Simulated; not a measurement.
# C6H6O2: single points with varied inputs

How do the results and run time of C6H6O2 respond when the settings are drawn wide?

Program: an electronic-structure code, Gaussian basis. Level of theory: the settings change from run to run. These are calculated values, not measurements.

### 1 The molecule

The geometry comes from an earlier relaxation with PBE0-D4 in a triple-zeta def2 set; it is a stationary point, not always the lowest conformer.

SMILES `Oc1cccc(O)c1`, 14 atoms, charge 0, spin multiplicity 1.

Atoms are counted from 1 here; the program's logs count them from 0.

Bond lengths: O1–C2 1.355 Å, O1–H9 0.961 Å, C2–C3 1.391 Å, C2–C8 1.387 Å, C3–C4 1.382 Å, C3–H10 1.082 Å, C4–C5 1.387 Å, C4–H11 1.084 Å, C5–C6 1.389 Å, C5–H12 1.085 Å, C6–O7 1.356 Å, C6–C8 1.388 Å, O7–H13 0.961 Å, C8–H14 1.085 Å. Angles: C2–O1–H9 109.3°, O1–C2–C3 117.5°, O1–C2–C8 121.8°, C3–C2–C8 120.6°, C2–C3–C4 118.9°, C2–C3–H10 119.3°, C4–C3–H10 121.8°, C3–C4–C5 121.4°, C3–C4–H11 119.3°, C5–C4–H11 119.2°, C4–C5–C6 119.0°, C4–C5–H12 120.7°, C6–C5–H12 120.3°, C5–C6–O7 122.5°, C5–C6–C8 120.5°, O7–C6–C8 117.0°, C6–O7–H13 109.0°, C2–C8–C6 119.6° and more.

### 2 BLYP/def2-TZVPD

Options: coordinates scaled by 0.92, finite nuclei.

in.yaml

```yaml
crystal:
  periodic: [false, false, false]
  atoms:
    - {symbol: O, position_ang: [0.678273, -1.615484, 1.738888]}
    - {symbol: C, position_ang: [0.420622, -0.796979, 0.834637]}
    - {symbol: C, position_ang: [1.392523, -0.398481, 0.103353]}
    - {symbol: C, position_ang: [1.158748, 0.436558, -0.826801]}
    - {symbol: C, position_ang: [-0.018438, 0.880675, -1.042123]}
    - {symbol: C, position_ang: [-0.978883, 0.473910, -0.303974]}
    - {symbol: O, position_ang: [-2.153941, 0.864289, -0.455997]}
    - {symbol: C, position_ang: [-0.763414, -0.364688, 0.635206]}
    - {symbol: H, position_ang: [-0.065675, -1.814884, 2.173223]}
    - {symbol: H, position_ang: [2.308496, -0.748305, 0.276042]}
    - {symbol: H, position_ang: [1.910902, 0.751654, -1.400852]}
    - {symbol: H, position_ang: [-0.189641, 1.536104, -1.775407]}
    - {symbol: H, position_ang: [-2.182442, 1.437160, -1.128873]}
    - {symbol: H, position_ang: [-1.528996, -0.668391, 1.199173]}
basis:
  gaussian: {orbitals: def2-TZVPD, nuclear_model: gaussian}
hamiltonian: {xc: {name: BLYP}}
output: {forces: true}
```

Started as:

```
> dft run in.yaml --threads 2 --pin off --events-out ev --progress --plain --max-ram 32768MiB --backend cuda --devices 0, --max-vram 18GiB
```

Log:

```text
Functional definition: BLYP
  name "BLYP"
  cite "Becke, Phys. Rev. A 38, 3098 (1988) doi:10.1103/PhysRevA.38.3098"
  cite "Lee, Yang & Parr, Phys. Rev. B 37, 785 (1988) doi:10.1103/PhysRevB.37.785"
  parameter beta = 0.0042
  parameter a = 0.04918
  parameter b = 0.132
  parameter c = 0.2533
  parameter d = 0.349
  exchange = b88_x(beta = beta)
  correlation = lyp_c(a = a, b = b, c = c, d = d)
1718 factors; their error is unknown
mean field evaluation 1: about -10383.5761 eV, gradient 1.1e2 eV
mean field evaluation 2: about -10277.5266 eV, gradient 2.3e2 eV
mean field evaluation 4: about -10408.0809 eV, gradient 2.8e1 eV
mean field evaluation 8: about -10409.6722 eV, gradient 4.0e-1 eV
mean field evaluation 16: about -10409.6157 eV, gradient 1.2e-2 eV
mean field -10409.61567078 eV, -382.5463200102 hartree, gradient 3.8e-5 eV, S^2 0.000000; 0 other end points of the search recorded, 0 dependent functions left out
the calculation of the forces begins
reference -10409.61609055 eV, -382.5463354365 hartree; 29, 29 occupied and 327, 327 virtual orbitals, 1718 factors
Total energy: -10409.61609055 eV, -382.5463354365 hartree
Atom 0 at     0.678273    -1.615484     1.738888 Å, force     5.846020    -3.957772     3.151311 eV/Å
Atom 1 at     0.420622    -0.796979     0.834637 Å, force     0.374951    -0.534960     0.536501 eV/Å
Atom 2 at     1.392523    -0.398481     0.103353 Å, force     3.855251    -1.143036     0.334874 eV/Å
Atom 3 at     1.158748     0.436558    -0.826801 Å, force     3.098144     1.399600    -2.485080 eV/Å
Atom 4 at    -0.018438     0.880675    -1.042123 Å, force    -0.321783     2.654624    -3.068706 eV/Å
Atom 5 at    -0.978883     0.473910    -0.303974 Å, force    -0.844073     0.163903     0.029136 eV/Å
Atom 6 at    -2.153941     0.864289    -0.455997 Å, force    -7.095501    -0.811204     2.845627 eV/Å
Atom 7 at    -0.763414    -0.364688     0.635206 Å, force    -2.640393    -1.246800     2.181395 eV/Å
Atom 8 at    -0.065675    -1.814884     2.173223 Å, force    -4.577892    -1.687231     3.219518 eV/Å
Atom 9 at     2.308496    -0.748305     0.276042 Å, force     3.816973    -1.458288     0.720035 eV/Å
Atom 10 at     1.910902     0.751654    -1.400852 Å, force     3.140473     1.318277    -2.399566 eV/Å
Atom 11 at    -0.189641     1.536104    -1.775407 Å, force    -0.720947     2.718453    -3.038676 eV/Å
Atom 12 at    -2.182442     1.437160    -1.128873 Å, force    -0.786200     3.839684    -4.352297 eV/Å
Atom 13 at    -1.528996    -0.668391     1.199173 Å, force    -3.145023    -1.255248     2.325929 eV/Å
Dipole moment:    -0.211673     0.121704    -0.088364 e Å
```

Wall time 9 s (1 × H100 (card shared with other runs) with 2 threads of AMD EPYC 7R13, shared host); peak host memory 0.88 GiB.

Largest force 7.731 eV/Å, dipole 1.25 D.

### 3 wB97X/def2-mTZVPP

in.yaml

```yaml
crystal:
  periodic: [false, false, false]
  atoms:
    - {symbol: O, position_ang: [0.737253, -1.755961, 1.890096]}
    - {symbol: C, position_ang: [0.457197, -0.866281, 0.907214]}
    - {symbol: C, position_ang: [1.513612, -0.433132, 0.112341]}
    - {symbol: C, position_ang: [1.259509, 0.474520, -0.898697]}
    - {symbol: C, position_ang: [-0.020041, 0.957255, -1.132743]}
    - {symbol: C, position_ang: [-1.064003, 0.515119, -0.330406]}
    - {symbol: O, position_ang: [-2.341240, 0.939444, -0.495649]}
    - {symbol: C, position_ang: [-0.829798, -0.396400, 0.690442]}
    - {symbol: H, position_ang: [-0.071386, -1.972700, 2.362199]}
    - {symbol: H, position_ang: [2.509235, -0.813375, 0.300046]}
    - {symbol: H, position_ang: [2.077067, 0.817015, -1.522665]}
    - {symbol: H, position_ang: [-0.206132, 1.669679, -1.929790]}
    - {symbol: H, position_ang: [-2.372220, 1.562130, -1.227036]}
    - {symbol: H, position_ang: [-1.661952, -0.726512, 1.303449]}
basis:
  gaussian: {orbitals: def2-mTZVPP}
hamiltonian: {xc: {name: wB97X}}
```

Started as:

```
> dft run in.yaml --threads 2 --pin off --events-out ev --progress --plain --max-ram 32768MiB --backend cpu
```

Log:

```text
Functional definition: wB97X
  name "wB97X"
  cite "Chai & Head-Gordon, J. Chem. Phys. 128, 084106 (2008) doi:10.1063/1.2834918"
  cite "Becke, J. Chem. Phys. 107, 8554 (1997) doi:10.1063/1.475007"
  parameter omega = 0.3/bohr
  parameter cx = 0.157706
  parameter cx1 = 0.726479
  parameter cx2 = 1.04760
  parameter cx3 = -5.70635
  parameter cx4 = 13.2794
  parameter css1 = -4.33879
  parameter css2 = 18.2308
  parameter css3 = -31.7430
  parameter css4 = 17.2901
  parameter cos1 = 2.37031
  parameter cos2 = -11.3995
  parameter cos3 = 6.58405
  parameter cos4 = -3.78132
  # The coefficients of nought are those of the uniform gas.
  exchange = spin_sum(e_x_unif_sr(omega)*poly(b97_u_x, 1 - cx, cx1, cx2, cx3, cx4)) + cx*exact_x_sr(omega)
      + exact_x_lr(omega)
  correlation = spin_sum(e_c_pw_same_spin*poly(b97_u_same, 1, css1, css2, css3, css4))
      + integral(e_c_pw_opposite_spin*poly(b97_u_opposite, 1, cos1, cos2, cos3, cos4))
1754 factors; their error is unknown
409 factors; integrals over basis functions are off by at most 6.7e-6 eV
mean field evaluation 1: about -10407.9826 eV, gradient 5.7e1 eV
mean field evaluation 2: about -10411.3126 eV, gradient 4.4e1 eV
mean field evaluation 4: about -10414.4532 eV, gradient 2.7e0 eV
mean field evaluation 8: about -10414.4638 eV, gradient 1.1e-1 eV
mean field evaluation 16: about -10414.4576 eV, gradient 9.1e-4 eV
mean field -10414.45761089 eV, -382.7242580271 hartree, gradient 7.3e-5 eV, S^2 0.000000; 0 other end points of the search recorded, 0 dependent functions left out
reference -10414.45758272 eV, -382.7242569923 hartree; 29, 29 occupied and 163, 163 virtual orbitals, 1754 factors
Total energy: -10414.45758272 eV, -382.7242569923 hartree
```

It took 10 s on 2 threads of AMD EPYC 7R13, shared host; peak memory 0.56 GiB.

### 4 B2GP-PLYP/def2-SVPD

Options: atoms shaken by 0.08 Å.

in.yaml

```yaml
crystal:
  periodic: [false, false, false]
  atoms:
    - {symbol: O, position_ang: [0.764415, -1.643607, 1.810217]}
    - {symbol: C, position_ang: [0.399650, -0.856507, 0.770196]}
    - {symbol: C, position_ang: [1.492160, -0.340361, 0.198740]}
    - {symbol: C, position_ang: [1.173482, 0.484738, -0.806120]}
    - {symbol: C, position_ang: [-0.065943, 0.909690, -1.124449]}
    - {symbol: C, position_ang: [-1.153226, 0.477830, -0.281878]}
    - {symbol: O, position_ang: [-2.420819, 0.974410, -0.488882]}
    - {symbol: C, position_ang: [-0.836315, -0.483977, 0.733602]}
    - {symbol: H, position_ang: [-0.136327, -1.943171, 2.346198]}
    - {symbol: H, position_ang: [2.593770, -0.784871, 0.137112]}
    - {symbol: H, position_ang: [2.234830, 0.774886, -1.479703]}
    - {symbol: H, position_ang: [-0.084881, 1.611322, -1.875466]}
    - {symbol: H, position_ang: [-2.459742, 1.563082, -1.228696]}
    - {symbol: H, position_ang: [-1.553188, -0.690079, 1.208702]}
basis:
  gaussian: {orbitals: def2-SVPD}
hamiltonian: {xc: {name: B2GP-PLYP}}
output: {forces: true}
```

The command is unchanged.

Log:

```text
Functional definition: B2GP-PLYP
  name "B2GP-PLYP"
  cite "Karton, Tarnopolsky, Lamère, Schatz & Martin, J. Phys. Chem. A 112, 12868 (2008) doi:10.1021/jp801805p"
  cite "Becke, Phys. Rev. A 38, 3098 (1988) doi:10.1103/PhysRevA.38.3098"
  cite "Lee, Yang & Parr, Phys. Rev. B 37, 785 (1988) doi:10.1103/PhysRevB.37.785"
  parameter a = 0.65
  parameter c = 0.36
  exchange = (1 - a)*b88_x + a*exact_x
  correlation = (1 - c)*lyp_c + c*(mp2_os + mp2_ss)
2130 factors; integrals over basis functions are off by at most 1.0e-3 eV
mean field evaluation 1: about -10369.7853 eV, gradient 5.3e1 eV
mean field evaluation 2: about -10370.3133 eV, gradient 5.3e1 eV
mean field evaluation 4: about -10376.4682 eV, gradient 7.0e0 eV
mean field evaluation 8: about -10376.5836 eV, gradient 4.8e-1 eV
mean field evaluation 16: about -10376.5842 eV, gradient 1.1e-3 eV
mean field -10376.58418946 eV, -381.3324354614 hartree, gradient 4.5e-6 eV, S^2 0.000000; 0 other end points of the search recorded, 0 dependent functions left out
8 core orbitals not correlated: weight in the atoms' cores, before any rotation towards them, 1.000 or more for the frozen orbitals, at most 0.000 for the correlated occupied ones
reference -10376.58434183 eV, -381.3324410609 hartree; 21, 21 occupied and 185, 185 virtual orbitals, 2130 factors
second order -38.05238431 eV of doubles, -0.00000000 eV of singles
the calculation of the forces begins
Total energy: -10390.28320019 eV, -381.8358648199 hartree
Atom 0 at     0.764415    -1.643607     1.810217 Å, force    -3.591570    -3.125558     3.465451 eV/Å
Atom 1 at     0.399650    -0.856507     0.770196 Å, force     3.817012    -2.975359     5.185887 eV/Å
Atom 2 at     1.492160    -0.340361     0.198740 Å, force     4.279185    -1.286357    -2.347087 eV/Å
Atom 3 at     1.173482     0.484738    -0.806120 Å, force     5.920260     1.819132    -3.781800 eV/Å
Atom 4 at    -0.065943     0.909690    -1.124449 Å, force    -2.290698    -0.831558     2.209143 eV/Å
Atom 5 at    -1.153226     0.477830    -0.281878 Å, force     1.448986     0.715608    -1.752053 eV/Å
Atom 6 at    -2.420819     0.974410    -0.488882 Å, force     0.451411    -1.361709     1.501933 eV/Å
Atom 7 at    -0.836315    -0.483977     0.733602 Å, force     3.636611     7.308484   -10.558070 eV/Å
Atom 8 at    -0.136327    -1.943171     2.346198 Å, force     3.724421     0.991856    -2.031301 eV/Å
Atom 9 at     2.593770    -0.784871     0.137112 Å, force    -2.753385     0.814392     1.138390 eV/Å
Atom 10 at     2.234830     0.774886    -1.479703 Å, force    -3.663469    -0.275281     1.603310 eV/Å
Atom 11 at    -0.084881     1.611322    -1.875466 Å, force    -0.980498     1.720439    -1.929752 eV/Å
Atom 12 at    -2.459742     1.563082    -1.228696 Å, force     0.245297     0.476219    -0.632689 eV/Å
Atom 13 at    -1.553188    -0.690079     1.208702 Å, force   -10.243563    -3.990307     7.928636 eV/Å
Dipole moment:    -0.233189     0.133704    -0.183570 e Å
```

It took 31 s on 2 threads of AMD EPYC 7R13, shared host; peak memory 0.91 GiB.

Largest force 13.554 eV/Å, dipole 1.56 D.

### 5 B97/def2-mTZVPP

in.yaml

```yaml
crystal:
  periodic: [false, false, false]
  atoms:
    - {symbol: O, position_ang: [0.737253, -1.755961, 1.890096]}
    - {symbol: C, position_ang: [0.457197, -0.866281, 0.907214]}
    - {symbol: C, position_ang: [1.513612, -0.433132, 0.112341]}
    - {symbol: C, position_ang: [1.259509, 0.474520, -0.898697]}
    - {symbol: C, position_ang: [-0.020041, 0.957255, -1.132743]}
    - {symbol: C, position_ang: [-1.064003, 0.515119, -0.330406]}
    - {symbol: O, position_ang: [-2.341240, 0.939444, -0.495649]}
    - {symbol: C, position_ang: [-0.829798, -0.396400, 0.690442]}
    - {symbol: H, position_ang: [-0.071386, -1.972700, 2.362199]}
    - {symbol: H, position_ang: [2.509235, -0.813375, 0.300046]}
    - {symbol: H, position_ang: [2.077067, 0.817015, -1.522665]}
    - {symbol: H, position_ang: [-0.206132, 1.669679, -1.929790]}
    - {symbol: H, position_ang: [-2.372220, 1.562130, -1.227036]}
    - {symbol: H, position_ang: [-1.661952, -0.726512, 1.303449]}
basis:
  gaussian: {orbitals: def2-mTZVPP}
hamiltonian: {xc: {name: B97}}
```

Same command.

Log:

```text
Functional definition: B97
  name "B97"
  cite "Becke, J. Chem. Phys. 107, 8554 (1997) doi:10.1063/1.475007"
  parameter cx = 0.1943
  parameter cx0 = 0.8094
  parameter cx1 = 0.5073
  parameter cx2 = 0.7481
  parameter css0 = 0.1737
  parameter css1 = 2.3487
  parameter css2 = -2.4868
  parameter cos0 = 0.9454
  parameter cos1 = 0.7471
  parameter cos2 = -4.5961
  exchange = spin_sum(e_x_unif_s*poly(b97_u_x, cx0, cx1, cx2)) + cx*exact_x
  correlation = spin_sum(e_c_pw_same_spin*poly(b97_u_same, css0, css1, css2))
      + integral(e_c_pw_opposite_spin*poly(b97_u_opposite, cos0, cos1, cos2))
1754 factors; their error is unknown
mean field evaluation 1: about -10401.7796 eV, gradient 7.5e1 eV
mean field evaluation 2: about -10397.5256 eV, gradient 8.7e1 eV
mean field evaluation 4: about -10413.6345 eV, gradient 5.5e0 eV
mean field evaluation 8: about -10413.7127 eV, gradient 3.5e-1 eV
mean field evaluation 16: about -10413.7129 eV, gradient 1.0e-4 eV
mean field -10413.71291830 eV, -382.6968910794 hartree, gradient 3.4e-5 eV, S^2 0.000000; 0 other end points of the search recorded, 0 dependent functions left out
reference -10413.71294000 eV, -382.6968918767 hartree; 29, 29 occupied and 163, 163 virtual orbitals, 1754 factors
Total energy: -10413.71294000 eV, -382.6968918767 hartree
```

Run time: 7.5 s. Hardware: 2 threads of AMD EPYC 7R13, shared host; peak memory 0.49 GiB.

### 6 BLYP/def2-TZVPP

This run has the search for lower states set to light.

in.yaml: that of step 5 with these lines changed.

```diff
@@ -18,3 +18,5 @@
 basis:
-  gaussian: {orbitals: def2-mTZVPP}
-hamiltonian: {xc: {name: B97}}
+  gaussian: {orbitals: def2-TZVPP}
+hamiltonian: {xc: {name: BLYP}}
+scf: {lower_state_search: light}
+output: {forces: true}
```

Started as:

```
> dft run in.yaml --threads 2 --pin off --events-out ev --progress --plain --max-ram 32768MiB --backend cuda --devices 0, --max-vram 18GiB
```

Log:

```text
Functional definition: BLYP
  name "BLYP"
  cite "Becke, Phys. Rev. A 38, 3098 (1988) doi:10.1103/PhysRevA.38.3098"
  cite "Lee, Yang & Parr, Phys. Rev. B 37, 785 (1988) doi:10.1103/PhysRevB.37.785"
  parameter beta = 0.0042
  parameter a = 0.04918
  parameter b = 0.132
  parameter c = 0.2533
  parameter d = 0.349
  exchange = b88_x(beta = beta)
  correlation = lyp_c(a = a, b = b, c = c, d = d)
1736 factors; their error is unknown
mean field evaluation 1: about -10395.2531 eV, gradient 9.5e1 eV
mean field evaluation 2: about -10363.5340 eV, gradient 1.5e2 eV
mean field evaluation 4: about -10414.0687 eV, gradient 1.5e1 eV
mean field evaluation 8: about -10414.6496 eV, gradient 3.4e-1 eV
mean field evaluation 16: about -10414.6037 eV, gradient 1.7e-2 eV
mean field -10414.60363900 eV, -382.7296244612 hartree, gradient 1.3e-5 eV, S^2 0.000000; 0 other end points of the search recorded, 0 dependent functions left out
the calculation of the forces begins
reference -10414.60402932 eV, -382.7296388052 hartree; 29, 29 occupied and 303, 303 virtual orbitals, 1736 factors
Total energy: -10414.60402932 eV, -382.7296388052 hartree
Atom 0 at     0.737253    -1.755961     1.890096 Å, force     0.606711    -0.540922     0.481467 eV/Å
Atom 1 at     0.457197    -0.866281     0.907214 Å, force    -0.052280     0.171473    -0.188862 eV/Å
Atom 2 at     1.513612    -0.433132     0.112341 Å, force     0.452638    -0.149195     0.056844 eV/Å
Atom 3 at     1.259509     0.474520    -0.898697 Å, force     0.386027     0.178654    -0.314897 eV/Å
Atom 4 at    -0.020041     0.957255    -1.132743 Å, force     0.000926     0.299974    -0.356549 eV/Å
Atom 5 at    -1.064003     0.515119    -0.330406 Å, force     0.236641    -0.083982     0.036921 eV/Å
Atom 6 at    -2.341240     0.939444    -0.495649 Å, force    -0.910999     0.006563     0.233961 eV/Å
Atom 7 at    -0.829798    -0.396400     0.690442 Å, force    -0.353966    -0.127417     0.244939 eV/Å
Atom 8 at    -0.071386    -1.972700     2.362199 Å, force    -0.413722    -0.161230     0.301329 eV/Å
Atom 9 at     2.509235    -0.813375     0.300046 Å, force     0.154775    -0.052627     0.021304 eV/Å
Atom 10 at     2.077067     0.817015    -1.522665 Å, force     0.126201     0.052773    -0.095879 eV/Å
Atom 11 at    -0.206132     1.669679    -1.929790 Å, force    -0.029191     0.110719    -0.123945 eV/Å
Atom 12 at    -2.372220     1.562130    -1.227036 Å, force    -0.082519     0.351954    -0.396259 eV/Å
Atom 13 at    -1.661952    -0.726512     1.303449 Å, force    -0.121243    -0.056734     0.099626 eV/Å
Dipole moment:    -0.192439     0.139515    -0.114624 e Å
```

Wall time 6 s (1 × H100 (card shared with other runs) with 2 threads of AMD EPYC 7R13, shared host); peak host memory 0.86 GiB.

Largest force 0.945 eV/Å, dipole 1.27 D.

### 7 PBE0/cc-pVTZ

This run has high accuracy.

in.yaml: that of step 6 with these lines changed.

```diff
@@ -18,5 +18,4 @@
 basis:
-  gaussian: {orbitals: def2-TZVPP}
-hamiltonian: {xc: {name: BLYP}}
-scf: {lower_state_search: light}
-output: {forces: true}
+  gaussian: {orbitals: cc-pVTZ}
+hamiltonian: {xc: {name: PBE0}}
+accuracy: high
```

Launched as before.

Log:

```text
Functional definition: PBE0
  name "PBE0"
  cite "Adamo & Barone, J. Chem. Phys. 110, 6158 (1999) doi:10.1063/1.478522"
  cite "Perdew, Burke & Ernzerhof, Phys. Rev. Lett. 77, 3865 (1996) doi:10.1103/PhysRevLett.77.3865"
  parent pbe
  parameter a = 0.25
  parameter kappa = 0.804
  parameter beta = 0.06672455060314922
  exchange = (1 - a)*pbe_x(kappa = kappa, mu = beta*pi^2/3) + a*exact_x
  correlation = pbe_c(beta = beta)
5918 factors; integrals over basis functions are off by at most 1.9e-8 eV
mean field evaluation 1: about -10395.3098 eV, gradient 7.0e1 eV
mean field evaluation 2: about -10393.7244 eV, gradient 7.5e1 eV
mean field evaluation 4: about -10405.2464 eV, gradient 4.6e0 eV
mean field evaluation 8: about -10405.6112 eV, gradient 6.0e-1 eV
mean field evaluation 16: about -10405.6119 eV, gradient 4.5e-4 eV
mean field -10405.61193066 eV, -382.3991852746 hartree, gradient 4.2e-8 eV, S^2 0.000000; 0 other end points of the search recorded, 0 dependent functions left out
reference -10405.61193370 eV, -382.3991853863 hartree; 29, 29 occupied and 295, 295 virtual orbitals, 5918 factors
Total energy: -10405.61193370 eV, -382.3991853863 hartree
```

Wall time 14 s (1 × H100 (card shared with other runs) with 2 threads of AMD EPYC 7R13, shared host); peak host memory 1.4 GiB.

(Part 1 of 2 ends here.)
